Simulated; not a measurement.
# Cl on a InSb(111) slab cut from the F-43m phase: a line through a two-coordinate scan, part 4 of 4

One line of a two-coordinate grid on Cl on a InSb(111) slab cut from the F-43m phase (4 atoms of substrate and one adsorbate in a 1 × 1 cell): position of Cl5 along the second surface vector, from above In4 is varied, at position of Cl5 along the first surface vector, from above In4 = 0.000.

DFT PBE+D3(BJ), scalar-relativistic, plane waves, PAW. The steps go on from the part before.

## 8. Grid point (0/9, 8/9) of the map's two axes

File input.yaml:

```yaml
crystal:
  lattice:
    - [4.6293886023, 0.0, 0.0]
    - [-2.3146943012, 4.0091681336, 0.0]
    - [0.0, 0.0, 22.0151773295]
  atoms:
    - { symbol: Sb, position: [0.0, 0.0, 0.1816928358] }
    - { symbol: In, position: [0.3333333333, 0.6666666667, 0.2246164052] }
    - { symbol: Sb, position: [0.3333333333, 0.6666666667, 0.3609342971] }
    - { symbol: In, position: [0.6666666667, 0.3333333333, 0.3958713209] }
    - { symbol: Cl, position: [0.6666666667, 1.2222222222, 0.5094293433] }
basis:
  ecutwfc: 420
kpoints:
  mp_grid: { grid: [6, 6, 1] }
hamiltonian:
  xc: pbe
  pseudopotentials: { kind: paw, paw: { folder: soft_1 } }
  dispersion: d3bj
scf:
  occupations: { method: gaussian, width: 0.1 }
output:
  forces: true
  eigenvalues: true
efield:
  axis: 3
  dipole_correction: true
  ramp_width: 0.04
```

Launch:

```bash
> dft run input.yaml --threads 1 --pin off --max-ram 3072MiB --backend cpu --events-out ev --progress --plain --runs-dir out
```

The program printed:

```text
Warning: RAYON_NUM_THREADS=1 ignored (pool sized by the plan → 1); use --threads N
Engine: dft, aarch64-unknown-linux-gnu
Pseudopotentials: kind: paw
Pseudopotential: Sb, paw, valence charge 15, recommended cutoff 420 eV (normal), <dir>
Pseudopotential: In, paw, valence charge 13, recommended cutoff 420 eV (normal), <dir>
Pseudopotential: Cl, paw, valence charge 7, recommended cutoff 420 eV (normal), <dir>
Functional definition: PBE
  parameter kappa = 0.804
  parameter beta = 0.06672455060314922
  exchange = pbe_x(kappa = kappa, mu = beta*pi^2/3)
  correlation = pbe_c(beta = beta)
Crystal: 5 atoms, lattice volume = 408.602 Å³
Basis set: ecut = 420 eV, 8023 PW (Γ), exchange–correlation on 64×64×300 points (8 copies of the dense FFT grid, shifted against one another)
Bands: 38, of which v1, the nominal top of the filled ones, is band 32 counted from 1 (31 counted from 0)
Symmetry: 1 space group operations
Space group: P1 (ITA 1), of the structure as read, at distance tolerance 7.4e-5 Å
k-points: 20 of 36 (time reversal used)
Non-local potential: Sb, projectors of the file, l = 0: 2, l = 1: 2, l = 2: 2, l = 3: 1
Non-local potential: In, projectors of the file, l = 0: 2, l = 1: 2, l = 2: 2, l = 3: 1
Non-local potential: Cl, projectors of the file, l = 0: 2, l = 1: 2, l = 2: 1
PAW form: soft (Blöchl's): semilocal exchange-correlation on the pseudo side does not see the compensation charge
PAW one-centre angular grid: Sb, 590 points (default); XC on 64 Gauss nodes
PAW one-centre angular grid: In, 590 points (default); XC on 64 Gauss nodes
PAW one-centre angular grid: Cl, 110 points (default); XC on 64 Gauss nodes
Initial density: superposition of atomic densities (neutral atoms: chi_scale 0, normalization atom)
Initial wavefunctions: pseudopotential atomic-orbital guess
Functional: x = pbe(κ = 0.804, μ = 0.2195149727645171), c = pbe(β = 0.06672455060314922)
SCF iter   1: F=—  HF=-25246.762919 eV  |F-HF|=—  |Δ(HF+E_count)|=         —  Δρ=1.64e-2  dr2=3.91e0  ethr=3.10e-3  p=0.000 e·Å  D=6.49e-8 V/Å  ΔV_dip=-0.00 eV  dr2_dipole=1.31e0  V_vac-E_F(+/−)=5.92/5.92 eV  ⟨swp⟩=8.0  Hψ=3593  notcnv=0
efield: sawtooth ramp at fractional position 0.8256 (placed from the atoms, in the widest stretch of the axis that holds none; the zero of the levels goes with the place), width 0.0400; the density the first Hamiltonian is built on has a dipole p = 0.000 e·Å; the dipole correction subtracts the counter field D = 6.49e-8 V/Å, which shifts the + side's vacuum level by -0.00 eV against the − side's; the planar-averaged density in the ramp window peaks in size at 3.9e-7 e/Å³
preconditioner: auto → LDOS  [metal: Δε(μ)=0.004 eV  Ē_g=12.312 eV  σ=0.100 eV  W_gap=0.02  n_scr=68 (ndim 8)  ℏωp=12.0 eV  f_vac=0.543  D(μ)=10.11/eV (n_scr^D=68)  β→1.0]
SCF iter   2: F=—  HF=-25245.981118 eV  |F-HF|=—  |Δ(HF+E_count)|=   7.82e-1  Δρ=7.46e-3  dr2=4.96e-1  ethr=3.10e-3  p=-0.172 e·Å  D=-7.60e-2 V/Å  ΔV_dip=1.67 eV  dr2_dipole=1.50e-1  V_vac-E_F(+/−)=7.30/5.63 eV  ⟨swp⟩=3.1  Hψ=1536  notcnv=0  defer=34
SCF iter   3: F=—  HF=-25245.967903 eV  |F-HF|=—  |Δ(HF+E_count)|=   1.32e-2  Δρ=6.17e-3  dr2=2.55e-1  ethr=7.87e-4  p=-0.216 e·Å  D=-9.57e-2 V/Å  ΔV_dip=2.11 eV  dr2_dipole=5.16e-2  V_vac-E_F(+/−)=7.53/5.43 eV  ⟨swp⟩=3.0  Hψ=1533  notcnv=0  defer=34
SCF iter   4: F=—  HF=-25245.893053 eV  |F-HF|=—  |Δ(HF+E_count)|=   7.48e-2  Δρ=1.63e-3  dr2=4.22e-2  ethr=4.05e-4  p=-0.263 e·Å  D=-1.17e-1 V/Å  ΔV_dip=2.57 eV  dr2_dipole=6.34e-3  V_vac-E_F(+/−)=7.84/5.27 eV  ⟨swp⟩=2.4  Hψ=1261  notcnv=0  defer=34
SCF iter   5: F=—  HF=-25245.889248 eV  |F-HF|=—  |Δ(HF+E_count)|=   3.81e-3  Δρ=4.72e-4  dr2=3.68e-3  ethr=6.70e-5  p=-0.259 e·Å  D=-1.15e-1 V/Å  ΔV_dip=2.53 eV  dr2_dipole=1.24e-3  V_vac-E_F(+/−)=7.76/5.23 eV  ⟨swp⟩=1.7  Hψ=940  notcnv=0  defer=34
SCF iter   6: F=—  HF=-25245.889060 eV  |F-HF|=—  |Δ(HF+E_count)|=   1.88e-4  Δρ=3.24e-4  dr2=1.22e-3  ethr=5.83e-6  p=-0.272 e·Å  D=-1.20e-1 V/Å  ΔV_dip=2.65 eV  dr2_dipole=1.45e-6  V_vac-E_F(+/−)=7.78/5.13 eV  ⟨swp⟩=2.0  Hψ=1152  notcnv=0  defer=34
SCF iter   7: F=—  HF=-25245.888844 eV  |F-HF|=—  |Δ(HF+E_count)|=   2.16e-4  Δρ=1.11e-4  dr2=2.90e-4  ethr=1.93e-6  p=-0.279 e·Å  D=-1.23e-1 V/Å  ΔV_dip=2.72 eV  dr2_dipole=5.71e-5  V_vac-E_F(+/−)=7.79/5.07 eV  ⟨swp⟩=3.0  Hψ=1187  notcnv=0  defer=34
SCF iter   8: F=—  HF=-25245.888818 eV  |F-HF|=—  |Δ(HF+E_count)|=   2.61e-5  Δρ=3.99e-5  dr2=1.87e-5  ethr=4.60e-7  p=-0.279 e·Å  D=-1.24e-1 V/Å  ΔV_dip=2.72 eV  dr2_dipole=3.30e-6  V_vac-E_F(+/−)=7.78/5.05 eV  ⟨swp⟩=2.1  Hψ=850  notcnv=0  defer=34
SCF iter   9: F=—  HF=-25245.888868 eV  |F-HF|=—  |Δ(HF+E_count)|=   5.06e-5  Δρ=1.62e-5  dr2=4.67e-6  ethr=2.96e-8  p=-0.279 e·Å  D=-1.24e-1 V/Å  ΔV_dip=2.72 eV  dr2_dipole=7.22e-7  V_vac-E_F(+/−)=7.77/5.05 eV  ⟨swp⟩=2.0  Hψ=932  notcnv=0  defer=34
SCF iter  10: F=—  HF=-25245.888869 eV  |F-HF|=—  |Δ(HF+E_count)|=   8.90e-7  Δρ=8.91e-6  dr2=1.45e-6  ethr=7.42e-9  p=-0.280 e·Å  D=-1.24e-1 V/Å  ΔV_dip=2.73 eV  dr2_dipole=1.43e-7  V_vac-E_F(+/−)=7.77/5.05 eV  ⟨swp⟩=2.6  Hψ=1341  notcnv=0  defer=34
SCF iter  11: F=—  HF=-25245.888869 eV  |F-HF|=—  |Δ(HF+E_count)|=   5.47e-8  Δρ=5.00e-6  dr2=5.15e-7  ethr=2.31e-9  p=-0.280 e·Å  D=-1.24e-1 V/Å  ΔV_dip=2.73 eV  dr2_dipole=8.55e-9  V_vac-E_F(+/−)=7.77/5.05 eV  ⟨swp⟩=2.1  Hψ=1334  notcnv=0  defer=34
SCF iter  12: F=-25245.888869 eV  HF=-25245.888869 eV  |F-HF|=4.42e-8  |Δ(HF+E_count)|=   2.95e-8  Δρ=2.45e-6  dr2=9.42e-8  ethr=1.59e-10  p=-0.279 e·Å  D=-1.24e-1 V/Å  ΔV_dip=2.72 eV  dr2_dipole=4.56e-9  V_vac-E_F(+/−)=7.77/5.05 eV  ⟨swp⟩=13.9  Hψ=4289  notcnv=0
SCF 1 converged in 12 iterations: F = -25245.888869 eV  dr2 = 9.42e-8
SCF converged after 12 iterations
Free energy (F): -25245.888869 eV
Harris-Foulkes:  -25245.888869 eV  (|F-HF|=4.42e-8)
Internal energy: -25245.851934 eV  (E = F + TS)
E sigma→0 (E₀):  -25245.870402 eV
Entropy (-TS):   -0.036935 eV (-7.387 meV/atom)
Fermi energy:    -1.555150 eV
Dipole field:    D = -0.123813 V/Å  (p = -0.279579 e·Å, saw-weighted, corrected)
Work function:   Φ+ = 7.7744 eV   Φ− = 5.0486 eV
Levels:          The Fermi level and band energies are counted from a zero that moves with the ramp; work functions are not
--- Per-component energies (eV) ---
  E_band       = -1034.033227
  E_kinetic    = 911.380608
  E_local      = -33676.109439  (includes V_loc(G=0)·N_el)
  E_nonlocal   = 1465.983171
  E_hartree    = 16008.798635
  E_xc         = -586.912827
  E_vxc        = -471.252613  (∫ρ·V_xc dr)
  E_paw        = -18167.698325  (= ΣΔE_a)
  E_vpaw       = -1276.196196  (= ΣTr[D̂ρ^β])
  E_aug_tail   = 0.000668  (compensation charges beyond the density's cutoff)
  E_efield     = 0.017308  (sawtooth field / dipole correction)
  E_vefield    = -5.413078  (∫n·V_field dr)
  E_ewald      = 8799.728160
  E_disp       = -1.039892  (pairwise vdW)
  E_smearing   = -0.036935  (= −TS)
  E_closure    = -0.000000  (closes the sum)
  Σ components = -25245.888869   (vs F -25245.888869, Δ=0.00e0)
--- Forces (eV/Å), atoms counted from 1 ---
  atom   1  Sb     0.00475554    -0.00232713     0.00485055
  atom   2  In    -0.00633549     0.01105625     0.50863131
  atom   3  Sb     0.02770641    -0.07277311    -0.87102220
  atom   4  In     0.10737892    -0.12754510     1.75363070
  atom   5  Cl    -0.13350724     0.19159252    -1.39610884
  max |Σ_I F_I| component: 1.85e-5 eV/Å
--- Band table (eV; the first three rows and the last of 20) ---
  k-point 0: bands = ["-29.8878", "-29.8762", "-29.8725", "-29.8543", "-29.8429", "-29.6034", "-29.5959", "-29.5907", "-29.5884", "-29.5807", "-15.7640", "-15.6533", "-15.6411", "-15.5625", "-15.5438", "-15.5419", "-15.5243", "-15.5147", "-15.4785", "-15.4766", "-14.3728", "-11.2859", "-10.6528", "-5.3388", "-3.7922", "-2.3706", "-2.2682", "-1.8222", "-1.7164", "-1.6056", "-1.3131", "-1.2866", "-0.6485", "-0.4599", "2.3450", "2.4561", "2.5770", "2.7482"]
  k-point 1: bands = ["-29.8879", "-29.8762", "-29.8725", "-29.8539", "-29.8430", "-29.6036", "-29.5956", "-29.5905", "-29.5883", "-29.5808", "-15.7590", "-15.6654", "-15.6333", "-15.5693", "-15.5410", "-15.5370", "-15.5234", "-15.5159", "-15.4790", "-15.4774", "-14.3547", "-11.0893", "-10.4642", "-5.4477", "-4.2471", "-3.2180", "-2.5975", "-2.4649", "-2.2771", "-1.9734", "-1.6206", "-1.5056", "0.4701", "0.6581", "2.1587", "2.6435", "2.9019", "3.0434"]
  k-point 2: bands = ["-29.8880", "-29.8761", "-29.8724", "-29.8533", "-29.8430", "-29.6039", "-29.5950", "-29.5900", "-29.5880", "-29.5809", "-15.7470", "-15.6915", "-15.6161", "-15.5851", "-15.5359", "-15.5297", "-15.5213", "-15.5168", "-15.4824", "-15.4746", "-14.3193", "-10.5808", "-9.9984", "-6.1893", "-5.6209", "-3.6894", "-3.0162", "-2.8904", "-2.4634", "-2.3058", "-1.9521", "-1.6129", "0.4183", "0.5974", "1.9270", "2.8516", "3.7617", "3.8398"]
  k-point 19: bands = ["-29.8871", "-29.8761", "-29.8727", "-29.8548", "-29.8419", "-29.6027", "-29.5960", "-29.5905", "-29.5881", "-29.5800", "-15.7574", "-15.6675", "-15.6202", "-15.5916", "-15.5457", "-15.5272", "-15.5177", "-15.5163", "-15.4849", "-15.4704", "-14.3075", "-10.1955", "-9.7015", "-6.6971", "-6.4297", "-3.6540", "-3.1299", "-3.0669", "-2.4982", "-2.4604", "-2.0300", "-1.7276", "0.4485", "0.5413", "1.4036", "2.3762", "3.9801", "4.6457"]
```

Wall time 35 s (1 thread of Arm Neoverse V1, shared host); peak memory 0.59 GiB.

Read from this run: work function 7.77 eV (top face), 5.05 eV (bottom face); dipole along +c -0.280 e·Å per cell.

## 9. What came out

What follows sums up all 4 parts.

| position of Cl5 along the second surface vector, from above In4 | step | energy (eV) | slope (eV per unit fraction) | work function of the top face (eV) | dipole moment (e·Å) |
| --- | --- | --- | --- | --- | --- |
| 0.000 | 3 | 0.00 | 0.00 | 7.75 | −0.278 |
| 0.111 | – | 0.06 | 1.08 | 7.77 | −0.280 |
| 0.222 | 4 | 0.25 | 2.44 | 7.83 | −0.286 |
| 0.333 | – | 0.56 | 2.90 | 7.92 | −0.296 |
| 0.444 | 5 | 0.82 | 1.39 | 7.99 | −0.305 |
| 0.556 | – | 0.82 | −1.39 | 7.99 | −0.305 |
| 0.667 | 7 | 0.56 | −2.90 | 7.92 | −0.296 |
| 0.778 | – | 0.25 | −2.44 | 7.83 | −0.286 |
| 0.889 | 8 | 0.06 | −1.08 | 7.77 | −0.280 |

Energies count from the lowest point of the line. Rows without a step come from runs not printed here or follow by symmetry. Slopes come from the forces (and the stress, where the cell changes), not from differences of energies.

```tsv
run	outcome
step 6, run with lower_state_search off (against step 5)	0.0 meV/atom
```

What this shows: The lowest point computed on the line is at 0.000. The highest point computed, at 0.444, lies 0.82 eV above the lowest. This is one cut through a surface in two coordinates; it holds the lowest point sampled, which need not be a minimum. The host is rigid and the atom is kept to this plane, so wells and barriers of the map are not those of diffusion. The runs treat Sb without spin-orbit coupling. The final runs have no spin polarisation, so a magnetic state may lie lower.
